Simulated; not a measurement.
# ZrAl3N4: one candidate of a structure search, part 4 of 4

Where does this trial cell of ZrAl3N4 go when cell and atoms are let free?

DFT PBE, scalar-relativistic, plane waves, PAW.

### Step 6. Changing settings: hubbard.sites [{species: Zr, l: d, u_eff: 1.0}], hubbard.double_counting fll

input.yaml

```yaml
crystal:
  lattice:
    - [3.0517933159, -4.2292006076, 0.0]
    - [3.0517933159, 4.2292006076, 0.0]
    - [0.0, 0.0, 2.967598402]
  atoms:
    - { symbol: Zr, position: [0.0, 0.0, 0.5] }
    - { symbol: Al, position: [0.0, 0.5, 0.0] }
    - { symbol: Al, position: [0.5, 0.5, 0.5] }
    - { symbol: Al, position: [0.5, 0.0, 0.0] }
    - { symbol: "N", position: [0.2758608637, 0.2758608637, 0.0] }
    - { symbol: "N", position: [0.2599549565, 0.7400450435, 0.5] }
    - { symbol: "N", position: [0.7400450435, 0.2599549565, 0.5] }
    - { symbol: "N", position: [0.7241391363, 0.7241391363, 0.0] }
basis:
  ecutwfc: 420
kpoints:
  mp_grid: { grid: [8, 8, 12] }
hamiltonian:
  xc: pbe
  hubbard: { sites: [{ species: Zr, l: d, u_eff: 1.0 }], double_counting: fll }
scf:
  occupations: { method: gaussian, width: 0.1 }
output:
  forces: true
  eigenvalues: true
  stress: true
```

Started as:

```bash
$ dft run input.yaml --threads 1 --pin off --max-ram 2560MiB --backend cpu --events-out ev --progress --plain --runs-dir out
```

The program printed, shortened:

```text
Warning: RAYON_NUM_THREADS=1 ignored (pool sized by the plan → 1); use --threads N
Zr: projections on atomic orbitals take those of the free atom [Ar 3d10] 4s2 4p6 4d2 5s2, of charge +0.00 (hamiltonian.pseudopotentials.projection_atoms); the dataset's partial waves leave at most 4.4e-6 of an orbital's norm unspanned inside its sphere
[...]
  atom   5  N      0.04428763     0.00000000     0.00000000
  atom   6  N      0.00000000    -0.00127574     0.00000000
  atom   7  N      0.00000000     0.00127574     0.00000000
  atom   8  N     -0.04428763     0.00000000     0.00000000
[...]
--- Stress (GPa, compression-positive) ---
        0.722578       0.000000       0.000000
        0.000000       0.464889       0.000000
        0.000000       0.000000       0.320078
  P = ⅓ Tr σ = 0.5025 GPa (5.025 kbar)
--- Band table (eV; the first three rows and the last of 147) ---
[...]
Occupation matrices written to <dir>
```

Wall time 68 s (1 thread of Intel Xeon at 2.50GHz (Skylake/Cascade Lake), shared host); peak memory 0.81 GiB.

```csv
run,ending,energy change,pressure (GPa),gap (eV),force (eV/Å),cycles,time
step 5,converged,0,0.0,0.00,0.00,-,5.4 min
variant,converged,+125.5 meV/atom (U changed: no physical gain or loss),0.5,0.00,0.04,9,68 s
```

Changing the Hubbard U moves the energy by +125.5 meV/atom, and the pressure goes from 0.0 to 0.5 GPa and the largest force goes from 0.00 to 0.04 eV/Å. The U term adds an energy of its own, so the shift says nothing about which run is better.

### Step 7. Summary of results

The summary covers parts 1 to 4. Changes of volume or cell count from the first structure of part 1.

| quantity | value |
| --- | --- |
| symmetry at the end (tolerance 0.05 Å) | space group Cmmm (No. 65) |
| conventional cell | a = 6.104 Å, b = 8.458 Å, c = 2.968 Å, α = 90.00°, β = 90.00°, γ = 90.00° |
| volume | 9.58 Å³/atom |
| energy over the elements (uncorrected; H, N, O, F and Cl as molecules) | -1.08 eV/atom |
| gap on the mesh | none (metal) |

The space group Cmmm (No. 65) is kept, and the volume per atom shrinks by 27.0 % from the first guess. It lies below the elements, which doesn't yet make it stable: competing phases were not computed in this session. No finished test with a distortion of lower symmetry is shown, so the end may be a saddle point. A spin-polarised run here lost its starting moments, which speaks against magnetism, though one start doesn't rule it out. Other magnetic orders were not searched.
